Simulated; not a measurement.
**Hf4Ti: one candidate of a structure search**

Where does this trial cell of Hf4Ti go when cell and atoms are let free?

Program: an electronic-structure code. Level of theory: DFT PBE, scalar-relativistic, plane waves, PAW. These are calculated values, not measurements.

## 1. The system as given

It takes space group Im-3m (No. 229, cubic). Conventional cell: a = 5.623 Å, b = 5.623 Å, c = 5.623 Å, α = 90.00°, β = 90.00°, γ = 90.00°. Hf (site symmetry -3m) is surrounded by 2 Ti at 2.43 Å. Around Ti (site symmetry m-3m) lie 8 Hf at 2.43 Å.

As a file:

```cif
data_structure
_symmetry_space_group_name_H-M 'Im-3m'
_symmetry_Int_Tables_number 229
_cell_length_a 5.6227
_cell_length_b 5.6227
_cell_length_c 5.6227
_cell_angle_alpha 90.000
_cell_angle_beta 90.000
_cell_angle_gamma 90.000
_cell_volume 177.76
loop_
_atom_site_label
_atom_site_type_symbol
_atom_site_symmetry_multiplicity
_atom_site_Wyckoff_symbol
_atom_site_fract_x
_atom_site_fract_y
_atom_site_fract_z
_atom_site_occupancy
Hf1 Hf 8 c 0.25000 0.25000 0.75000 1
Ti1 Ti 2 a 0.00000 0.00000 0.00000 1
```

The cell is invented: species swapped into a database cell of NiHg4 (Im-3m, No. 229), with Ti on the Ni sites and Hf on the Hg sites. Lengths come from tabulated atomic sizes and are only a guess.

## 2. Probe: one point on a coarse mesh

input.yaml

```yaml
crystal:
  lattice:
    - [-2.81132709, 2.81132709, 2.81132709]
    - [2.81132709, -2.81132709, 2.81132709]
    - [2.81132709, 2.81132709, -2.81132709]
  atoms:
    - { symbol: Hf, position: [0.0, 0.0, 0.5] }
    - { symbol: Hf, position: [0.5, 0.0, 0.0] }
    - { symbol: Hf, position: [0.5, 0.5, 0.5] }
    - { symbol: Hf, position: [0.0, 0.5, 0.0] }
    - { symbol: Ti, position: [0.0, 0.0, 0.0] }
basis:
  ecutwfc: 420
kpoints:
  mp_grid: { grid: [4, 4, 4] }
hamiltonian:
  xc: pbe
scf:
  occupations: { method: gaussian, width: 0.1 }
  lower_state_search: "off"
output:
  forces: true
  stress: true
  eigenvalues: true
```

Command:

```console
$ dft run input.yaml --threads 1 --pin off --max-ram 2048MiB --backend cpu --events-out ev --progress --plain --runs-dir out
```

The log of the run, shortened:

```text
[...]
SCF converged after 7 iterations
Free energy (F): -65376.683077 eV
[...]
E sigma→0 (E₀):  -65376.658219 eV
Entropy (-TS):   -0.049717 eV (-9.943 meV/atom)
Fermi energy:    22.540152 eV
[...]
--- Forces (eV/Å), atoms counted from 1 ---
  atom   1  Hf     0.00000000    -0.00000000    -0.00000000
  atom   2  Hf     0.00000000    -0.00000000     0.00000000
  atom   3  Hf     0.00000000    -0.00000000    -0.00000000
  atom   4  Hf     0.00000000    -0.00000000     0.00000000
  atom   5  Ti    -0.00000000     0.00000000    -0.00000000
[...]
--- Stress (GPa, compression-positive) ---
       42.304667      -0.000000      -0.000000
        0.000000      42.304667      -0.000000
       -0.000000       0.000000      42.304667
  P = ⅓ Tr σ = 42.3047 GPa (423.047 kbar)
--- Band table (eV; the first three rows and the last of 8) ---
[...]
```

It took 6.7 s on 1 thread of Arm Neoverse N1, shared host; peak memory 0.4 GiB.

From the probe: pressure 42.3 GPa, largest force 0.00 eV/Å, gap on this mesh none (metal). A cheap, loose relaxation comes first.

(Part 1 of 3 ends here.)
